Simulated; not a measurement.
# LiH: elastic constants, part 2 of 4

Aim: the elastic tensor from the stress of slightly strained cells, and the moduli that follow. Runs: cell and atoms relaxed (PAW); reference run (PAW); ions clamped (PAW); cell relaxed at 10 GPa (PAW); at 10 GPa (PAW); strain amplitude 0.0002 (PAW).

DFT PBEsol. The steps go on from the part before.

### Step 3. Reference run, PAW

Contents of input.yaml:

```yaml
crystal:
  lattice:
    - [0.0, 1.99037050277, 1.99037050277]
    - [1.99037050277, 0.0, 1.99037050277]
    - [1.99037050277, 1.99037050277, 0.0]
  atoms:
    - { symbol: Li, position: [0.0, 0.0, 0.0] }
    - { symbol: H, position: [0.5, 0.5, 0.5] }
kpoints:
  mp_grid: { grid: [10, 10, 10] }
scf:
  occupations: { method: fixed }
hamiltonian:
  xc: pbesol
  pseudopotentials: { kind: paw }
elastic:
  mode: relaxed_ion
  stencil: two_point
  amplitude: 0.005
```

Command:

```sh
$ dft run input.yaml --threads 1 --pin off --max-ram 2560MiB --backend cpu --events-out ev --progress --plain --runs-dir out
```

Log:

```text
[... 7 set-up lines as earlier in the session ...]
Crystal: 2 atoms, lattice volume = 15.770 Å³
Basis set: ecut = 420 eV, 331 PW (Γ), exchange–correlation on 40×40×40 points (8 copies of the dense FFT grid, shifted against one another)
Bands: 6, of which v1, the nominal top of the filled ones, is band 2 counted from 1 (1 counted from 0)
[... 1 set-up line as earlier in the session ...]
Space group: Fm-3m (ITA 225), of the structure as read, at distance tolerance 2.5e-5 Å
k-points: 47 of 1000
[... 8 set-up lines as earlier in the session ...]
SCF iter   1: F=—  HF=-219.506075 eV  |F-HF|=—  |Δ(HF+E_count)|=         —  Δρ=7.69e-3  dr2=6.25e-3  ethr=1.77e-3  ⟨swp⟩=3.5  Hψ=1937  notcnv=0  defer=78
preconditioner: auto → none  [insulator: Δε(μ)=2.643 eV  Ē_g=14.167 eV  n_scr=0 (ndim 8)  ℏωp=13.2 eV  f_vac=0.000  ε∞_Penn≈1.9]
SCF iter   2: F=—  HF=-219.503554 eV  |F-HF|=—  |Δ(HF+E_count)|=   2.52e-3  Δρ=2.87e-3  dr2=8.40e-4  ethr=1.56e-4  ⟨swp⟩=1.3  Hψ=671  notcnv=0  defer=73
SCF iter   3: F=—  HF=-219.503180 eV  |F-HF|=—  |Δ(HF+E_count)|=   3.74e-4  Δρ=1.60e-4  dr2=3.47e-6  ethr=2.10e-5  ⟨swp⟩=2.7  Hψ=397  notcnv=0  defer=54
SCF iter   4: F=—  HF=-219.503177 eV  |F-HF|=—  |Δ(HF+E_count)|=   3.42e-6  Δρ=7.02e-5  dr2=5.82e-7  ethr=8.67e-8  ⟨swp⟩=2.0  Hψ=329  notcnv=0
SCF iter   5: F=—  HF=-219.503176 eV  |F-HF|=—  |Δ(HF+E_count)|=   6.51e-7  Δρ=1.43e-5  dr2=2.31e-8  ethr=1.45e-8  ⟨swp⟩=1.1  Hψ=287  notcnv=0
SCF iter   6: F=—  HF=-219.503176 eV  |F-HF|=—  |Δ(HF+E_count)|=   8.04e-9  Δρ=1.61e-6  dr2=2.97e-10  ethr=5.78e-10  ⟨swp⟩=1.2  Hψ=291  notcnv=0
SCF iter   7: F=—  HF=-219.503176 eV  |F-HF|=—  |Δ(HF+E_count)|=  9.23e-11  Δρ=7.73e-8  dr2=7.09e-13  ethr=7.44e-12  ⟨swp⟩=1.8  Hψ=318  notcnv=0
SCF iter   8: F=-219.503176 eV  HF=-219.503176 eV  |F-HF|=0.00e0  |Δ(HF+E_count)|=  1.99e-13  Δρ=3.63e-9  dr2=1.59e-15  ethr=1.00e-12  ⟨swp⟩=4.4  Hψ=936  notcnv=0
SCF 1 converged in 8 iterations: F = -219.503176 eV  dr2 = 1.59e-15
Crystal: 2 atoms, lattice volume = 15.691 Å³
Basis set: ecut = 420 eV, 323 PW (Γ), exchange–correlation on 40×40×40 points (8 copies of the dense FFT grid, shifted against one another)
Symmetry: 16 space group operations
k-points: 102 of 1000
[... 2 set-up lines as earlier in the session ...]
iter 1 solved again at ethr=4.93e-7 eV; its pass at ethr=3.10e-3 eV (dr2=1.97e-5 eV) is discarded
SCF iter   1: F=—  HF=-219.503069 eV  |F-HF|=—  |Δ(HF+E_count)|=         —  Δρ=3.82e-4  dr2=2.03e-5  ethr=4.93e-7  ⟨swp⟩=2.3  Hψ=5318  notcnv=0  defer=131
preconditioner: auto → none  [insulator: Δε(μ)=2.679 eV  Ē_g=14.256 eV  n_scr=0 (ndim 8)  ℏωp=13.3 eV  f_vac=0.000  ε∞_Penn≈1.9]
SCF iter   2: F=—  HF=-219.503063 eV  |F-HF|=—  |Δ(HF+E_count)|=   5.42e-6  Δρ=1.43e-4  dr2=2.90e-6  ethr=4.93e-7  ⟨swp⟩=1.0  Hψ=616  notcnv=0
SCF iter   3: F=—  HF=-219.503063 eV  |F-HF|=—  |Δ(HF+E_count)|=   4.79e-7  Δρ=1.99e-5  dr2=4.65e-8  ethr=7.25e-8  ⟨swp⟩=1.1  Hψ=622  notcnv=0
SCF iter   4: F=—  HF=-219.503062 eV  |F-HF|=—  |Δ(HF+E_count)|=   6.94e-7  Δρ=4.07e-7  dr2=1.61e-11  ethr=1.16e-9  ⟨swp⟩=1.0  Hψ=612  notcnv=0
SCF iter   5: F=—  HF=-219.503062 eV  |F-HF|=—  |Δ(HF+E_count)|=  4.40e-11  Δρ=6.89e-8  dr2=4.56e-13  ethr=4.01e-13 (applied; sched 1.00e-12)  ⟨swp⟩=2.4  Hψ=816  notcnv=0
SCF iter   6: F=-219.503062 eV  HF=-219.503062 eV  |F-HF|=2.84e-14  |Δ(HF+E_count)|=  5.68e-14  Δρ=1.18e-8  dr2=1.54e-14  ethr=1.00e-12  ⟨swp⟩=3.9  Hψ=1419  notcnv=0
SCF 2 converged in 6 iterations: F = -219.503062 eV  dr2 = 1.54e-14
Crystal: 2 atoms, lattice volume = 15.849 Å³
iter 1 solved again at ethr=6.18e-10 eV; its pass at ethr=3.10e-3 eV (dr2=2.47e-8 eV) is discarded
SCF iter   1: F=—  HF=-219.503051 eV  |F-HF|=—  |Δ(HF+E_count)|=         —  Δρ=6.95e-5  dr2=2.85e-8  ethr=6.18e-10  ⟨swp⟩=2.1  Hψ=5281  notcnv=0  defer=105
preconditioner: auto → none  [insulator: Δε(μ)=2.675 eV  Ē_g=14.167 eV  n_scr=0 (ndim 8)  ℏωp=13.2 eV  f_vac=0.000  ε∞_Penn≈1.9]
SCF iter   2: F=—  HF=-219.503051 eV  |F-HF|=—  |Δ(HF+E_count)|=   3.03e-7  Δρ=3.46e-5  dr2=4.95e-9  ethr=6.18e-10  ⟨swp⟩=2.0  Hψ=755  notcnv=0  defer=105
SCF iter   3: F=—  HF=-219.503052 eV  |F-HF|=—  |Δ(HF+E_count)|=   4.23e-7  Δρ=4.31e-6  dr2=7.12e-11  ethr=1.24e-10  ⟨swp⟩=2.0  Hψ=713  notcnv=0  defer=105
SCF iter   4: F=—  HF=-219.503052 eV  |F-HF|=—  |Δ(HF+E_count)|=   6.73e-9  Δρ=5.75e-8  dr2=3.03e-13  ethr=1.78e-12  ⟨swp⟩=2.0  Hψ=727  notcnv=0  defer=105
SCF iter   5: F=-219.503052 eV  HF=-219.503052 eV  |F-HF|=5.68e-14  |Δ(HF+E_count)|=  4.26e-13  Δρ=1.12e-8  dr2=4.16e-15  ethr=1.00e-12  ⟨swp⟩=3.1  Hψ=1341  notcnv=0
SCF 3 converged in 5 iterations: F = -219.503052 eV  dr2 = 4.16e-15
Symmetry: 8 space group operations
k-points: 171 of 1000
iter 1 solved again at ethr=1.43e-8 eV; its pass at ethr=3.10e-3 eV (dr2=5.71e-7 eV) is discarded
SCF iter   1: F=—  HF=-219.503112 eV  |F-HF|=—  |Δ(HF+E_count)|=         —  Δρ=6.91e-5  dr2=6.11e-7  ethr=1.43e-8  ⟨swp⟩=2.0  Hψ=9016  notcnv=0  defer=199
preconditioner: auto → none  [insulator: Δε(μ)=2.728 eV  Ē_g=14.210 eV  n_scr=0 (ndim 8)  ℏωp=13.2 eV  f_vac=0.000  ε∞_Penn≈1.9]
SCF iter   2: F=—  HF=-219.503110 eV  |F-HF|=—  |Δ(HF+E_count)|=   1.58e-6  Δρ=3.48e-5  dr2=1.55e-7  ethr=1.43e-8  ⟨swp⟩=1.0  Hψ=1026  notcnv=0  defer=199
SCF iter   3: F=—  HF=-219.503110 eV  |F-HF|=—  |Δ(HF+E_count)|=   3.75e-8  Δρ=5.28e-7  dr2=1.96e-11  ethr=3.88e-9  ⟨swp⟩=1.0  Hψ=1026  notcnv=0  defer=197
SCF iter   4: F=—  HF=-219.503110 eV  |F-HF|=—  |Δ(HF+E_count)|=  6.90e-11  Δρ=1.27e-7  dr2=5.94e-13  ethr=4.91e-13 (applied; sched 1.00e-12)  ⟨swp⟩=2.0  Hψ=1368  notcnv=0  defer=197
SCF iter   5: F=-219.503110 eV  HF=-219.503110 eV  |F-HF|=1.71e-13  |Δ(HF+E_count)|=  1.82e-12  Δρ=2.86e-8  dr2=3.00e-14  ethr=1.00e-12  ⟨swp⟩=3.3  Hψ=2275  notcnv=0
SCF 4 converged in 5 iterations: F = -219.503110 eV  dr2 = 3.00e-14
iter 1 solved again at ethr=1.03e-11 eV; its pass at ethr=3.10e-3 eV (dr2=4.13e-10 eV) is discarded
SCF iter   1: F=—  HF=-219.503112 eV  |F-HF|=—  |Δ(HF+E_count)|=         —  Δρ=3.40e-6  dr2=2.53e-10  ethr=1.03e-11  ⟨swp⟩=2.2  Hψ=8965  notcnv=0  defer=170
SCF iter   2: F=—  HF=-219.503110 eV  |F-HF|=—  |Δ(HF+E_count)|=   1.68e-6  Δρ=1.86e-6  dr2=8.24e-11  ethr=6.32e-12  ⟨swp⟩=2.0  Hψ=1368  notcnv=0  defer=170
SCF iter   3: F=—  HF=-219.503110 eV  |F-HF|=—  |Δ(HF+E_count)|=  4.44e-10  Δρ=3.17e-7  dr2=9.94e-12  ethr=2.06e-12  ⟨swp⟩=2.0  Hψ=1197  notcnv=0  defer=170
SCF iter   4: F=—  HF=-219.503110 eV  |F-HF|=—  |Δ(HF+E_count)|=  9.38e-13  Δρ=9.73e-8  dr2=8.25e-13  ethr=2.48e-13 (applied; sched 1.00e-12)  ⟨swp⟩=1.7  Hψ=1161  notcnv=0  defer=170
SCF iter   5: F=-219.503110 eV  HF=-219.503110 eV  |F-HF|=2.84e-14  |Δ(HF+E_count)|=  3.98e-13  Δρ=5.92e-9  dr2=1.73e-15  ethr=1.00e-12  ⟨swp⟩=1.9  Hψ=3065  notcnv=0
SCF 5 converged in 5 iterations: F = -219.503110 eV  dr2 = 1.73e-15
SCF converged after 8 iterations
Free energy (F): -219.503176 eV
Harris-Foulkes:  -219.503176 eV  (|F-HF|=0.00e0)
Internal energy: -219.503176 eV  (E = F + TS)
E sigma→0 (E₀):  -219.503176 eV
Fermi energy:    0.911902 eV
--- Per-component energies (eV) ---
  E_band       = -88.574286
  E_kinetic    = 35.771803
  E_local      = -123.261231  (includes V_loc(G=0)·N_el)
  E_nonlocal   = -31.716406
  E_hartree    = 34.376489
  E_xc         = -19.843791
  E_vxc        = -25.812666  (∫ρ·V_xc dr)
  E_paw        = -20.078422  (= ΣΔE_a)
  E_vpaw       = -12.307655  (= ΣTr[D̂ρ^β])
  E_aug_tail   = -0.001107  (compensation charges beyond the density's cutoff)
  E_ewald      = -94.750511
  E_smearing   = -0.000000  (= −TS)
  E_closure    = 0.000000  (closes the sum)
  Σ components = -219.503176   (vs F -219.503176, Δ=0.00e0)
--- Forces (eV/Å), atoms counted from 1 ---
  atom   1  Li    -0.00000000     0.00000000    -0.00000000
  atom   2  H      0.00000000    -0.00000000    -0.00000000
  max |Σ_I F_I| component: 1.33e-30 eV/Å
--- Stress (GPa, compression-positive) ---
       -0.023131      -0.000000       0.000000
        0.000000      -0.023131      -0.000000
        0.000000      -0.000000      -0.023131
  P = ⅓ Tr σ = -0.0231 GPa (-0.231 kbar)
--- Band table (eV; the first three rows and the last of 47) ---
  k-point 0: bands = ["-42.7899", "-4.7158", "17.2789", "18.8850", "18.8850", "18.8850"]
  k-point 1: bands = ["-42.7848", "-4.5372", "15.6563", "17.9247", "18.4716", "18.4716"]
  k-point 2: bands = ["-42.7714", "-4.0142", "12.2529", "16.6659", "17.8153", "17.8153"]
  k-point 46: bands = ["-42.7198", "0.6857", "5.1301", "6.9749", "12.5823", "18.6356"]
--- Elastic constants: 2 strain directions × 2 members + reference (group order 48) ---
  dense FFT box of the reference and of every strained cell: 20×20×20
  strains applied: 11, 23; error gains: componentwise 1.00 (the most a stress slope's error grows in a printed constant), spectral 1.73 (1 for all six strains in a standard setting)
  C = ∂σ_k/∂η_j (tension-positive GPa; Voigt order 11 22 33 23 13 12):
        90.143     10.412     10.412     -0.000     -0.000      0.000
        10.412     90.143     10.412      0.000     -0.000     -0.000
        10.412     10.412     90.143      0.000      0.000     -0.000
        -0.000      0.000      0.000     48.305      0.000     -0.000
        -0.000      0.000     -0.000     -0.000     48.305      0.000
         0.000     -0.000      0.000     -0.000     -0.000     48.305
  reference stress σ⁰ (GPa):      0.023      0.023      0.023      0.000     -0.000     -0.000
  C* (energy form; C + prestress term) asymmetry max|C*_kj − C*_jk| = 8.882e-15 GPa — a small one proves nothing (zero by symmetry where the batch's group is 432, −43m or m−3m); a large one is finite-difference/SCF noise where every solve meets its electron count
  moduli (Voigt/Reuss/Hill, GPa): K = 36.99/36.99/36.99   G = 44.93/44.53/44.73   E = 95.64   ν = 0.069
  mechanically stable: yes (min eigenvalue of sym C = 48.31 GPa)
  strain η (Voigt 11):  stress-route row diagonal C_11 = 90.14 GPa, energy-path curvature d²(F+E_count+ΔE)/dδ²/Ω₀ = 90.07 GPa
         δ    σ_11 (GPa)             F (eV)   n_scf  n_hpsi   n_pw
    -5.000e-3      -0.4373        -219.5030621       6   10451    323   relax 0 steps, max|allowed force component| 1.62e-31 eV/Å
     5.000e-3       0.4641        -219.5030515       5    9869    331   relax 0 steps, max|allowed force component| 4.93e-32 eV/Å
  strain η (Voigt 23):  stress-route row diagonal C_44 = 48.31 GPa, energy-path curvature d²(F+E_count+ΔE)/dδ²/Ω₀ = 48.35 GPa
         δ    σ_23 (GPa)             F (eV)   n_scf  n_hpsi   n_pw
    -5.000e-3      -0.2415        -219.5031101       5   16481    331   relax 0 steps, max|allowed force component| 1.73e-30 eV/Å
     5.000e-3       0.2415        -219.5031101       5   17532    331   relax 0 steps, max|allowed force component| 7.22e-31 eV/Å
```

Wall time 4.6 s (1 thread of Arm Neoverse V1, shared host); peak memory 0.27 GiB.

C in GPa (Voigt order xx, yy, zz, yz, xz, xy):

```
90.1 10.4 10.4  0.0  0.0  0.0
10.4 90.1 10.4  0.0  0.0  0.0
10.4 10.4 90.1  0.0  0.0  0.0
 0.0  0.0  0.0 48.3  0.0  0.0
 0.0  0.0  0.0  0.0 48.3  0.0
 0.0  0.0  0.0  0.0  0.0 48.3
```

### Step 4. Ions clamped, PAW

input.yaml: that of step 3 with these lines changed.

```diff
@@ -16,3 +16,3 @@
 elastic:
-  mode: relaxed_ion
+  mode: clamped_ion
   stencil: two_point
```

Command:

```sh
$ dft run input.yaml --threads 1 --pin off --max-ram 2560MiB --backend cpu --events-out ev --progress --plain --runs-dir out
```

Log:

```text
[... 7 set-up lines as earlier in the session ...]
Crystal: 2 atoms, lattice volume = 15.770 Å³
Basis set: ecut = 420 eV, 331 PW (Γ)
Bands: 6, of which v1, the nominal top of the filled ones, is band 2 counted from 1 (1 counted from 0)
[... 2 set-up lines as earlier in the session ...]
k-points: 47 of 1000
[... 8 set-up lines as earlier in the session ...]
SCF iter   1: F=—  HF=-219.506075 eV  |F-HF|=—  |Δ(HF+E_count)|=         —  Δρ=7.69e-3  dr2=6.25e-3  ethr=1.77e-3  ⟨swp⟩=3.5  Hψ=1937  notcnv=0  defer=78
preconditioner: auto → none  [insulator: Δε(μ)=2.643 eV  Ē_g=14.167 eV  n_scr=0 (ndim 8)  ℏωp=13.2 eV  f_vac=0.000  ε∞_Penn≈1.9]
SCF iter   2: F=—  HF=-219.503554 eV  |F-HF|=—  |Δ(HF+E_count)|=   2.52e-3  Δρ=2.87e-3  dr2=8.40e-4  ethr=1.56e-4  ⟨swp⟩=1.3  Hψ=671  notcnv=0  defer=73
SCF iter   3: F=—  HF=-219.503180 eV  |F-HF|=—  |Δ(HF+E_count)|=   3.74e-4  Δρ=1.60e-4  dr2=3.47e-6  ethr=2.10e-5  ⟨swp⟩=2.7  Hψ=397  notcnv=0  defer=54
SCF iter   4: F=—  HF=-219.503178 eV  |F-HF|=—  |Δ(HF+E_count)|=   1.73e-6  Δρ=6.99e-5  dr2=5.77e-7  ethr=8.67e-8  ⟨swp⟩=2.0  Hψ=329  notcnv=0
SCF iter   5: F=—  HF=-219.503178 eV  |F-HF|=—  |Δ(HF+E_count)|=   6.58e-7  Δρ=1.41e-5  dr2=2.27e-8  ethr=1.44e-8  ⟨swp⟩=1.1  Hψ=287  notcnv=0
SCF iter   6: F=—  HF=-219.503178 eV  |F-HF|=—  |Δ(HF+E_count)|=   7.94e-9  Δρ=1.59e-6  dr2=2.91e-10  ethr=5.67e-10  ⟨swp⟩=1.2  Hψ=291  notcnv=0
SCF iter   7: F=—  HF=-219.503178 eV  |F-HF|=—  |Δ(HF+E_count)|=  9.17e-11  Δρ=7.66e-8  dr2=7.10e-13  ethr=7.27e-12  ⟨swp⟩=1.7  Hψ=317  notcnv=0
SCF iter   8: F=-219.503178 eV  HF=-219.503178 eV  |F-HF|=0.00e0  |Δ(HF+E_count)|=  2.56e-13  Δρ=3.74e-9  dr2=1.66e-15  ethr=1.00e-12  ⟨swp⟩=4.4  Hψ=936  notcnv=0
SCF 1 converged in 8 iterations: F = -219.503178 eV  dr2 = 1.66e-15
Crystal: 2 atoms, lattice volume = 15.691 Å³
Basis set: ecut = 420 eV, 323 PW (Γ)
[... 1 set-up line as earlier in the session ...]
k-points: 102 of 1000
[... 2 set-up lines as earlier in the session ...]
iter 1 solved again at ethr=4.93e-7 eV; its pass at ethr=3.10e-3 eV (dr2=1.97e-5 eV) is discarded
SCF iter   1: F=—  HF=-219.503068 eV  |F-HF|=—  |Δ(HF+E_count)|=         —  Δρ=3.82e-4  dr2=2.03e-5  ethr=4.93e-7  ⟨swp⟩=2.3  Hψ=5318  notcnv=0  defer=131
preconditioner: auto → none  [insulator: Δε(μ)=2.679 eV  Ē_g=14.256 eV  n_scr=0 (ndim 8)  ℏωp=13.3 eV  f_vac=0.000  ε∞_Penn≈1.9]
SCF iter   2: F=—  HF=-219.503064 eV  |F-HF|=—  |Δ(HF+E_count)|=   4.17e-6  Δρ=1.43e-4  dr2=2.90e-6  ethr=4.93e-7  ⟨swp⟩=1.0  Hψ=615  notcnv=0
SCF iter   3: F=—  HF=-219.503064 eV  |F-HF|=—  |Δ(HF+E_count)|=   3.03e-7  Δρ=1.99e-5  dr2=4.61e-8  ethr=7.26e-8  ⟨swp⟩=1.1  Hψ=621  notcnv=0
SCF iter   4: F=—  HF=-219.503064 eV  |F-HF|=—  |Δ(HF+E_count)|=   1.97e-7  Δρ=3.63e-7  dr2=1.19e-11  ethr=1.15e-9  ⟨swp⟩=1.0  Hψ=613  notcnv=0
SCF iter   5: F=—  HF=-219.503064 eV  |F-HF|=—  |Δ(HF+E_count)|=  4.27e-11  Δρ=6.56e-8  dr2=4.21e-13  ethr=2.99e-13 (applied; sched 1.00e-12)  ⟨swp⟩=2.1  Hψ=816  notcnv=0
SCF iter   6: F=-219.503064 eV  HF=-219.503064 eV  |F-HF|=0.00e0  |Δ(HF+E_count)|=  5.68e-14  Δρ=1.20e-8  dr2=1.63e-14  ethr=1.00e-12  ⟨swp⟩=3.9  Hψ=1417  notcnv=0
SCF 2 converged in 6 iterations: F = -219.503064 eV  dr2 = 1.63e-14
Crystal: 2 atoms, lattice volume = 15.849 Å³
iter 1 solved again at ethr=6.06e-10 eV; its pass at ethr=3.10e-3 eV (dr2=2.42e-8 eV) is discarded
SCF iter   1: F=—  HF=-219.503051 eV  |F-HF|=—  |Δ(HF+E_count)|=         —  Δρ=6.95e-5  dr2=2.79e-8  ethr=6.06e-10  ⟨swp⟩=2.1  Hψ=5281  notcnv=0  defer=105
preconditioner: auto → none  [insulator: Δε(μ)=2.675 eV  Ē_g=14.167 eV  n_scr=0 (ndim 8)  ℏωp=13.2 eV  f_vac=0.000  ε∞_Penn≈1.9]
SCF iter   2: F=—  HF=-219.503053 eV  |F-HF|=—  |Δ(HF+E_count)|=   1.30e-6  Δρ=3.46e-5  dr2=5.06e-9  ethr=6.06e-10  ⟨swp⟩=1.0  Hψ=615  notcnv=0  defer=105
SCF iter   3: F=—  HF=-219.503053 eV  |F-HF|=—  |Δ(HF+E_count)|=   4.30e-7  Δρ=3.70e-6  dr2=5.46e-11  ethr=1.27e-10  ⟨swp⟩=2.0  Hψ=710  notcnv=0  defer=105
SCF iter   4: F=—  HF=-219.503053 eV  |F-HF|=—  |Δ(HF+E_count)|=   5.01e-9  Δρ=4.14e-8  dr2=1.23e-13  ethr=1.37e-12  ⟨swp⟩=2.0  Hψ=724  notcnv=0  defer=105
SCF iter   5: F=-219.503053 eV  HF=-219.503053 eV  |F-HF|=8.53e-14  |Δ(HF+E_count)|=  2.84e-13  Δρ=4.46e-9  dr2=7.11e-16  ethr=1.00e-12  ⟨swp⟩=3.0  Hψ=1326  notcnv=0
SCF 3 converged in 5 iterations: F = -219.503053 eV  dr2 = 7.11e-16
[... 1 set-up line as earlier in the session ...]
k-points: 171 of 1000
iter 1 solved again at ethr=1.43e-8 eV; its pass at ethr=3.10e-3 eV (dr2=5.71e-7 eV) is discarded
SCF iter   1: F=—  HF=-219.503112 eV  |F-HF|=—  |Δ(HF+E_count)|=         —  Δρ=6.92e-5  dr2=6.11e-7  ethr=1.43e-8  ⟨swp⟩=2.0  Hψ=9016  notcnv=0  defer=200
preconditioner: auto → none  [insulator: Δε(μ)=2.728 eV  Ē_g=14.210 eV  n_scr=0 (ndim 8)  ℏωp=13.2 eV  f_vac=0.000  ε∞_Penn≈1.9]
SCF iter   2: F=—  HF=-219.503112 eV  |F-HF|=—  |Δ(HF+E_count)|=   1.01e-7  Δρ=3.49e-5  dr2=1.55e-7  ethr=1.43e-8  ⟨swp⟩=1.0  Hψ=1026  notcnv=0  defer=200
SCF iter   3: F=—  HF=-219.503112 eV  |F-HF|=—  |Δ(HF+E_count)|=   3.76e-8  Δρ=3.44e-7  dr2=4.58e-12  ethr=3.88e-9  ⟨swp⟩=1.0  Hψ=1026  notcnv=0  defer=197
SCF iter   4: F=—  HF=-219.503112 eV  |F-HF|=—  |Δ(HF+E_count)|=  3.79e-11  Δρ=4.97e-8  dr2=1.14e-13  ethr=1.00e-12  ⟨swp⟩=4.1  Hψ=2576  notcnv=0
SCF iter   5: F=-219.503112 eV  HF=-219.503112 eV  |F-HF|=2.84e-14  |Δ(HF+E_count)|=  8.53e-14  Δρ=1.29e-8  dr2=8.50e-15  ethr=1.00e-12  ⟨swp⟩=3.0  Hψ=2223  notcnv=0
SCF 4 converged in 5 iterations: F = -219.503112 eV  dr2 = 8.50e-15
iter 1 solved again at ethr=1.25e-11 eV; its pass at ethr=3.10e-3 eV (dr2=5.00e-10 eV) is discarded
SCF iter   1: F=—  HF=-219.503112 eV  |F-HF|=—  |Δ(HF+E_count)|=         —  Δρ=3.56e-6  dr2=3.04e-10  ethr=1.25e-11  ⟨swp⟩=2.2  Hψ=8955  notcnv=0  defer=172
SCF iter   2: F=—  HF=-219.503112 eV  |F-HF|=—  |Δ(HF+E_count)|=   1.17e-9  Δρ=1.75e-6  dr2=6.20e-11  ethr=7.60e-12  ⟨swp⟩=1.8  Hψ=1158  notcnv=0  defer=172
SCF iter   3: F=—  HF=-219.503112 eV  |F-HF|=—  |Δ(HF+E_count)|=  4.18e-10  Δρ=1.23e-7  dr2=2.55e-13  ethr=1.55e-12  ⟨swp⟩=2.0  Hψ=1197  notcnv=0  defer=172
SCF iter   4: F=-219.503112 eV  HF=-219.503112 eV  |F-HF|=0.00e0  |Δ(HF+E_count)|=  2.39e-12  Δρ=5.07e-9  dr2=1.32e-15  ethr=1.00e-12  ⟨swp⟩=3.1  Hψ=2246  notcnv=0
SCF 5 converged in 4 iterations: F = -219.503112 eV  dr2 = 1.32e-15
SCF converged after 8 iterations
Free energy (F): -219.503178 eV
Harris-Foulkes:  -219.503178 eV  (|F-HF|=0.00e0)
Internal energy: -219.503178 eV  (E = F + TS)
E sigma→0 (E₀):  -219.503178 eV
Fermi energy:    0.911918 eV
--- Per-component energies (eV) ---
  E_band       = -88.574306
  E_kinetic    = 35.771813
  E_local      = -123.261231  (includes V_loc(G=0)·N_el)
  E_nonlocal   = -31.716400
  E_hartree    = 34.376483
  E_xc         = -19.843797
  E_vxc        = -25.812672  (∫ρ·V_xc dr)
  E_paw        = -20.078429  (= ΣΔE_a)
  E_vpaw       = -12.307675  (= ΣTr[D̂ρ^β])
  E_aug_tail   = -0.001107  (compensation charges beyond the density's cutoff)
  E_ewald      = -94.750511
  E_smearing   = -0.000000  (= −TS)
  E_closure    = 0.000000  (closes the sum)
  Σ components = -219.503178   (vs F -219.503178, Δ=0.00e0)
--- Forces (eV/Å), atoms counted from 1 ---
  atom   1  Li    -0.00000000     0.00000000     0.00000000
  atom   2  H      0.00000000     0.00000000     0.00000000
  max |Σ_I F_I| component: 1.08e-30 eV/Å
--- Stress (GPa, compression-positive) ---
       -0.023263       0.000000       0.000000
       -0.000000      -0.023263      -0.000000
        0.000000       0.000000      -0.023263
  P = ⅓ Tr σ = -0.0233 GPa (-0.233 kbar)
--- Band table (eV; the first three rows and the last of 47) ---
  k-point 0: bands = ["-42.7900", "-4.7158", "17.2789", "18.8851", "18.8851", "18.8851"]
  k-point 1: bands = ["-42.7848", "-4.5372", "15.6563", "17.9247", "18.4716", "18.4716"]
  k-point 2: bands = ["-42.7715", "-4.0142", "12.2529", "16.6659", "17.8153", "17.8153"]
  k-point 46: bands = ["-42.7199", "0.6857", "5.1301", "6.9749", "12.5823", "18.6356"]
--- Elastic constants: 2 strain directions × 2 members + reference (group order 48) ---
  dense FFT box of the reference and of every strained cell: 20×20×20
  strains applied: 11, 23; error gains: componentwise 1.00 (the most a stress slope's error grows in a printed constant), spectral 1.73 (1 for all six strains in a standard setting)
  C = ∂σ_k/∂η_j (tension-positive GPa; Voigt order 11 22 33 23 13 12):
        90.149     10.411     10.411      0.000     -0.000      0.000
        10.411     90.149     10.411      0.000      0.000     -0.000
        10.411     10.411     90.149     -0.000      0.000      0.000
        -0.000      0.000      0.000     48.303      0.000     -0.000
         0.000      0.000     -0.000     -0.000     48.303      0.000
         0.000     -0.000      0.000     -0.000      0.000     48.303
  reference stress σ⁰ (GPa):      0.023      0.023      0.023     -0.000     -0.000      0.000
  C* (energy form; C + prestress term) asymmetry max|C*_kj − C*_jk| = 7.105e-15 GPa — a small one proves nothing (zero by symmetry where the batch's group is 432, −43m or m−3m); a large one is finite-difference/SCF noise where every solve meets its electron count
  moduli (Voigt/Reuss/Hill, GPa): K = 36.99/36.99/36.99   G = 44.93/44.53/44.73   E = 95.64   ν = 0.069
  mechanically stable: yes (min eigenvalue of sym C = 48.30 GPa)
  strain η (Voigt 11):  stress-route row diagonal C_11 = 90.15 GPa, energy-path curvature d²(F+E_count+ΔE)/dδ²/Ω₀ = 90.07 GPa
         δ    σ_11 (GPa)             F (eV)   n_scf  n_hpsi   n_pw
    -5.000e-3      -0.4372        -219.5030638       6   10450    323
     5.000e-3       0.4643        -219.5030531       5    9710    331
  strain η (Voigt 23):  stress-route row diagonal C_44 = 48.30 GPa, energy-path curvature d²(F+E_count+ΔE)/dδ²/Ω₀ = 48.34 GPa
         δ    σ_23 (GPa)             F (eV)   n_scf  n_hpsi   n_pw
    -5.000e-3      -0.2415        -219.5031118       5   17625    331
     5.000e-3       0.2415        -219.5031118       4   15330    331
```

Run time: 4.2 s. Hardware: 1 thread of Arm Neoverse V1, shared host; peak memory 0.27 GiB.

C in GPa (Voigt order xx, yy, zz, yz, xz, xy):

```
90.1 10.4 10.4  0.0  0.0  0.0
10.4 90.1 10.4  0.0  0.0  0.0
10.4 10.4 90.1  0.0  0.0  0.0
 0.0  0.0  0.0 48.3  0.0  0.0
 0.0  0.0  0.0  0.0 48.3  0.0
 0.0  0.0  0.0  0.0  0.0 48.3
```

[end of part 2 of 4]
